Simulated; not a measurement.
# H2Br (doublet): correlated methods under varied settings at distance Br1–H2 along a hydrogen transfer = 1.421 Å

Aim: run H2Br (doublet) at one geometry under a spread of methods and options, and see what each costs and gives.

Computed with an electronic-structure code, Gaussian basis. Level: the settings change from run to run.

6 further runs of the same task are left out: 5 that didn't finish, 1 set aside as unsound or not needed.

## Step 1: The system

The geometry derives from fragments relaxed apart (PBE0/def2-TZVP) and kept rigid, so it is no stationary point. A hydrogen atom is moved between rigid fragments. No spin-orbit coupling is included. The filled d shell of Br may be among the frozen orbitals whatever the setting's name suggests; the logs give the count.

3 atoms, charge 0, spin multiplicity 2.

Atoms are counted from 1 here; the program's logs count them from 0.

Bond lengths: Br1–H2 1.421 Å.

## Step 2: CCSD on UHF/STO-3G

Contents of in.yaml:

```yaml
crystal:
  periodic: [false, false, false]
  atoms:
    - {symbol: Br, position_ang: [0.000000, 0.000000, -1.286867]}
    - {symbol: H, position_ang: [0.000000, 0.000000, 0.133733]}
    - {symbol: H, position_ang: [0.000000, 0.000000, 1.153133]}
basis:
  gaussian: {orbitals: STO-3G}
magnetization: {spin_polarized: true, initial_magnetization: 1}
correlation: {method: ccsd, electrons: outside_noble_gas}
```

Run with:

```sh
> dft run in.yaml --threads 1 --pin off --events-out ev --progress --plain --max-ram 2393MiB
```

The log of the run:

```text
Functional definition: HF
  name "HF"
  cite "Fock, Z. Phys. 61, 126 (1930) doi:10.1007/BF01340294"
  parent pbe
  exchange = exact_x
  correlation = 0
200 factors; integrals over basis functions are off by at most 2.1e-5 eV
mean field evaluation 1: about -69270.8003 eV, gradient 7.8e0 eV
mean field evaluation 2: about -69270.8108 eV, gradient 7.8e0 eV
mean field evaluation 4: about -69271.5279 eV, gradient 9.1e-1 eV
mean field evaluation 8: about -69271.5394 eV, gradient 1.4e-5 eV
mean field evaluation 16: about -69271.5393 eV, gradient 8.5e-2 eV
mean field evaluation 32: about -69268.5127 eV, gradient 1.6e-4 eV
mean field -69271.53935197 eV, -2545.6821172492 hartree, gradient 1.8e-6 eV, S^2 0.775202; 1 other end points of the search recorded, 0 dependent functions left out
determinant -69271.53935197 eV, -2545.6821172492 hartree, with singles and doubles -69272.09518930 eV, -2545.7025438943 hartree
determinant -69268.51274825 eV, -2545.5708916140 hartree, with singles and doubles -69269.16102105 eV, -2545.5947151998 hartree
14 core orbitals not correlated: weight in the atoms' cores, before any rotation towards them, 0.999 or more for the frozen orbitals, at most 0.000 for the correlated occupied ones
reference -69271.53935197 eV, -2545.6821172492 hartree; 5, 4 occupied and 1, 2 virtual orbitals, 200 factors
second order -0.32285403 eV of doubles, -0.00000000 eV of singles
cycle   1  -0.55588648 eV  change   -4.9e-5 eV  update   5.0e-5
cycle   2  -0.55592317 eV  change   -3.7e-5 eV  update   1.9e-5
cycle   3  -0.55593072 eV  change   -7.5e-6 eV  update   3.3e-6
cycle   4  -0.55593353 eV  change   -2.8e-6 eV  update   1.4e-6
Total energy: -69272.09528550 eV, -2545.7025474296 hartree
```

Wall time 0.21 s (1 thread of AMD EPYC 7R43, shared host).

From the report: ⟨S²⟩ of the determinant 0.775 (pure doublet: 0.75); correlation -0.5559 eV; T1 0.009; largest double amplitude 0.10.

## Step 3: CCSD(T) on ROHF/STO-3G

Changes to in.yaml since step 2:

```diff
@@ -8,3 +8,4 @@
   gaussian: {orbitals: STO-3G}
-magnetization: {spin_polarized: true, initial_magnetization: 1}
-correlation: {method: ccsd, electrons: outside_noble_gas}
+magnetization: {spin_polarized: false, initial_magnetization: 1}
+correlation: {method: ccsd_t, electrons: all, diis_vectors: 4}
+scf: {lower_state_search: full}
```

Launched as before.

The log of the run, cut to the lines that bear on the results:

```text
Functional definition: HF
  name "HF"
  cite "Fock, Z. Phys. 61, 126 (1930) doi:10.1007/BF01340294"
  parent pbe
[...]
200 factors; integrals over basis functions are off by at most 2.1e-5 eV
[...]
mean field -69271.34172476 eV, -2545.6748545831 hartree, gradient 6.0e-7 eV, S^2 0.750000; 4 other end points of the search recorded, 0 dependent functions left out
determinant -69271.34172476 eV, -2545.6748545831 hartree, with singles and doubles -69272.09724003 eV, -2545.7026192570 hartree
determinant -69268.50193088 eV, -2545.5704940829 hartree, with singles and doubles -69269.16240068 eV, -2545.5947659002 hartree
reference -69271.34172476 eV, -2545.6748545831 hartree; 19, 18 occupied and 1, 2 virtual orbitals, 200 factors
second order -0.38536673 eV of doubles, -0.09066021 eV of singles
cycle   1  -0.75551136 eV  change    3.9e-6 eV  update   5.0e-5
cycle   2  -0.75550500 eV  change    6.4e-6 eV  update   2.0e-5
perturbative correction -0.00139220 eV, -0.0000511625 hartree
Total energy: -69272.09862197 eV, -2545.7026700424 hartree
```

Wall time 0.45 s (1 thread of AMD EPYC 7R43, shared host).

From the report: correlation -0.7569 eV; T1 0.012; largest double amplitude 0.11.

## Step 4: BCCD on ROHF/def2-SVP

Changes to in.yaml since step 3:

```diff
@@ -7,5 +7,4 @@
 basis:
-  gaussian: {orbitals: STO-3G}
+  gaussian: {orbitals: def2-SVP}
 magnetization: {spin_polarized: false, initial_magnetization: 1}
-correlation: {method: ccsd_t, electrons: all, diis_vectors: 4}
-scf: {lower_state_search: full}
+correlation: {method: bccd, electrons: valence}
```

The command is unchanged.

The log of the run, cut to the lines that bear on the results:

```text
Functional definition: HF
  name "HF"
  cite "Fock, Z. Phys. 61, 126 (1930) doi:10.1007/BF01340294"
  parent pbe
[...]
412 factors; integrals over basis functions are off by at most 1.0e-3 eV
[...]
mean field -70019.16907730 eV, -2573.1570028934 hartree, gradient 9.7e-7 eV, S^2 0.750000; 3 other end points of the search recorded, 0 dependent functions left out
determinant -70019.16907730 eV, -2573.1570028934 hartree, with singles and doubles -70026.34839325 eV, -2573.4208378880 hartree
determinant -70016.41616331 eV, -2573.0558351702 hartree, with singles and doubles -70023.61860313 eV, -2573.3205199514 hartree
9 core orbitals not correlated: weight in the atoms' cores, before any rotation towards them, 1.000 or more for the frozen orbitals, at most 0.000 for the correlated occupied ones
reference -70019.16907730 eV, -2573.1570028934 hartree; 10, 9 occupied and 23, 24 virtual orbitals, 412 factors
second order -6.84288210 eV of doubles, -0.07814278 eV of singles
cycle   1  -7.18054045 eV  change   -1.2e-3 eV  update   6.0e-3
[...]
cycle   8  -7.17659689 eV  change   -6.9e-6 eV  update   5.0e-6
Total energy: -70026.34567419 eV, -2573.4207379645 hartree
```

It took 1.9 s on 1 thread of AMD EPYC 7R43, shared host.

From the report: correlation -7.1766 eV; largest double amplitude 0.06.

## Step 5: MRCISD+Q(relaxed)(3,3)/6-31G*

Changes to in.yaml since step 4:

```diff
@@ -7,4 +7,4 @@
 basis:
-  gaussian: {orbitals: def2-SVP}
+  gaussian: {orbitals: "6-31G*"}
 magnetization: {spin_polarized: false, initial_magnetization: 1}
-correlation: {method: bccd, electrons: valence}
+correlation: {method: fic_mrcisd_q_relaxed, electrons: outside_noble_gas, active_space: {window: {electrons: 3, orbitals: 3}}}
```

Launched as before.

The log of the run, cut to the lines that bear on the results:

```text
Functional definition: HF
  name "HF"
  cite "Fock, Z. Phys. 61, 126 (1930) doi:10.1007/BF01340294"
  parent pbe
[...]
395 factors; integrals over basis functions are off by at most 7.1e-4 eV
[...]
mean field -70019.09724215 eV, -2573.1543630004 hartree, gradient 1.9e-6 eV, S^2 0.750000; 3 other end points of the search recorded, 0 dependent functions left out
reference -70019.09724215 eV, -2573.1543630004 hartree; 19, 18 occupied and 20, 21 virtual orbitals, 395 factors
state -70019.67342163 eV, -2573.1755372058 hartree
contracted CI cycle   1: correlation 0.00000000 eV, 0.0000000000 hartree, residual 1.48e1 eV
contracted CI cycle   2: correlation -3.18575644 eV, -0.1170743897 hartree, residual 1.99e0 eV
contracted CI cycle   3: correlation -3.24856258 eV, -0.1193824730 hartree, residual 6.06e-1 eV
[...]
contracted CI cycle   3: correlation -3.57094965 eV, -0.1312299793 hartree, residual 7.77e-1 eV
contracted CI cycle   4: correlation -3.58379811 eV, -0.1317021515 hartree, residual 2.83e-1 eV
contracted CI cycle   5: correlation -3.58565690 eV, -0.1317704606 hartree, residual 1.09e-1 eV
contracted CI cycle   6: correlation -3.58591919 eV, -0.1317800998 hartree, residual 3.40e-2 eV
contracted CI cycle   7: correlation -3.58594182 eV, -0.1317809311 hartree, residual 1.18e-2 eV
contracted CI cycle   8: correlation -3.58594443 eV, -0.1317810271 hartree, residual 4.26e-3 eV
contracted CI cycle   9: correlation -3.58594477 eV, -0.1317810397 hartree, residual 1.48e-3 eV
contracted CI cycle  10: correlation -3.58594481 eV, -0.1317810411 hartree, residual 4.47e-4 eV
state -70019.27665953 eV, -2573.1609564675 hartree; corrected -70023.10456594 eV, -2573.3016294335 hartree
state -70019.67342163 eV, -2573.1755372058 hartree; corrected -70023.10646005 eV, -2573.3016990406 hartree
Total energy: -70023.10646005 eV, -2573.3016990406 hartree
```

Wall time 2.1 s (1 thread of AMD EPYC 7R43, shared host).

From the report: 9 determinants; active occupations 1.97, 1.00, 0.03.

## Step 6: The runs in one table

```
                        level         correlated  functions  energy (eV)    time
           CCSD on UHF/STO-3G  outside noble gas         20  -69272.0953  0.21 s
       CCSD(T) on ROHF/STO-3G                all         20  -69272.0986  0.45 s
        BCCD on ROHF/def2-SVP            valence         42  -70026.3457   1.9 s
MRCISD+Q(relaxed)(3,3)/6-31G*  outside noble gas         39  -70023.1065   2.1 s
```

## Step 7: Summary of results

| quantity | value |
| --- | --- |
| runs | 4 |
| quickest | CCSD on UHF/STO-3G, 0.21 s |
| slowest | MRCISD+Q(relaxed)(3,3)/6-31G*, 2.1 s |

Total energies in different bases, with other cores or another treatment of relativity can't be set against each other. MRCISD+Q(relaxed)(3,3)/6-31G* took 10 times as long as CCSD on UHF/STO-3G; the jobs differ in more than the method.
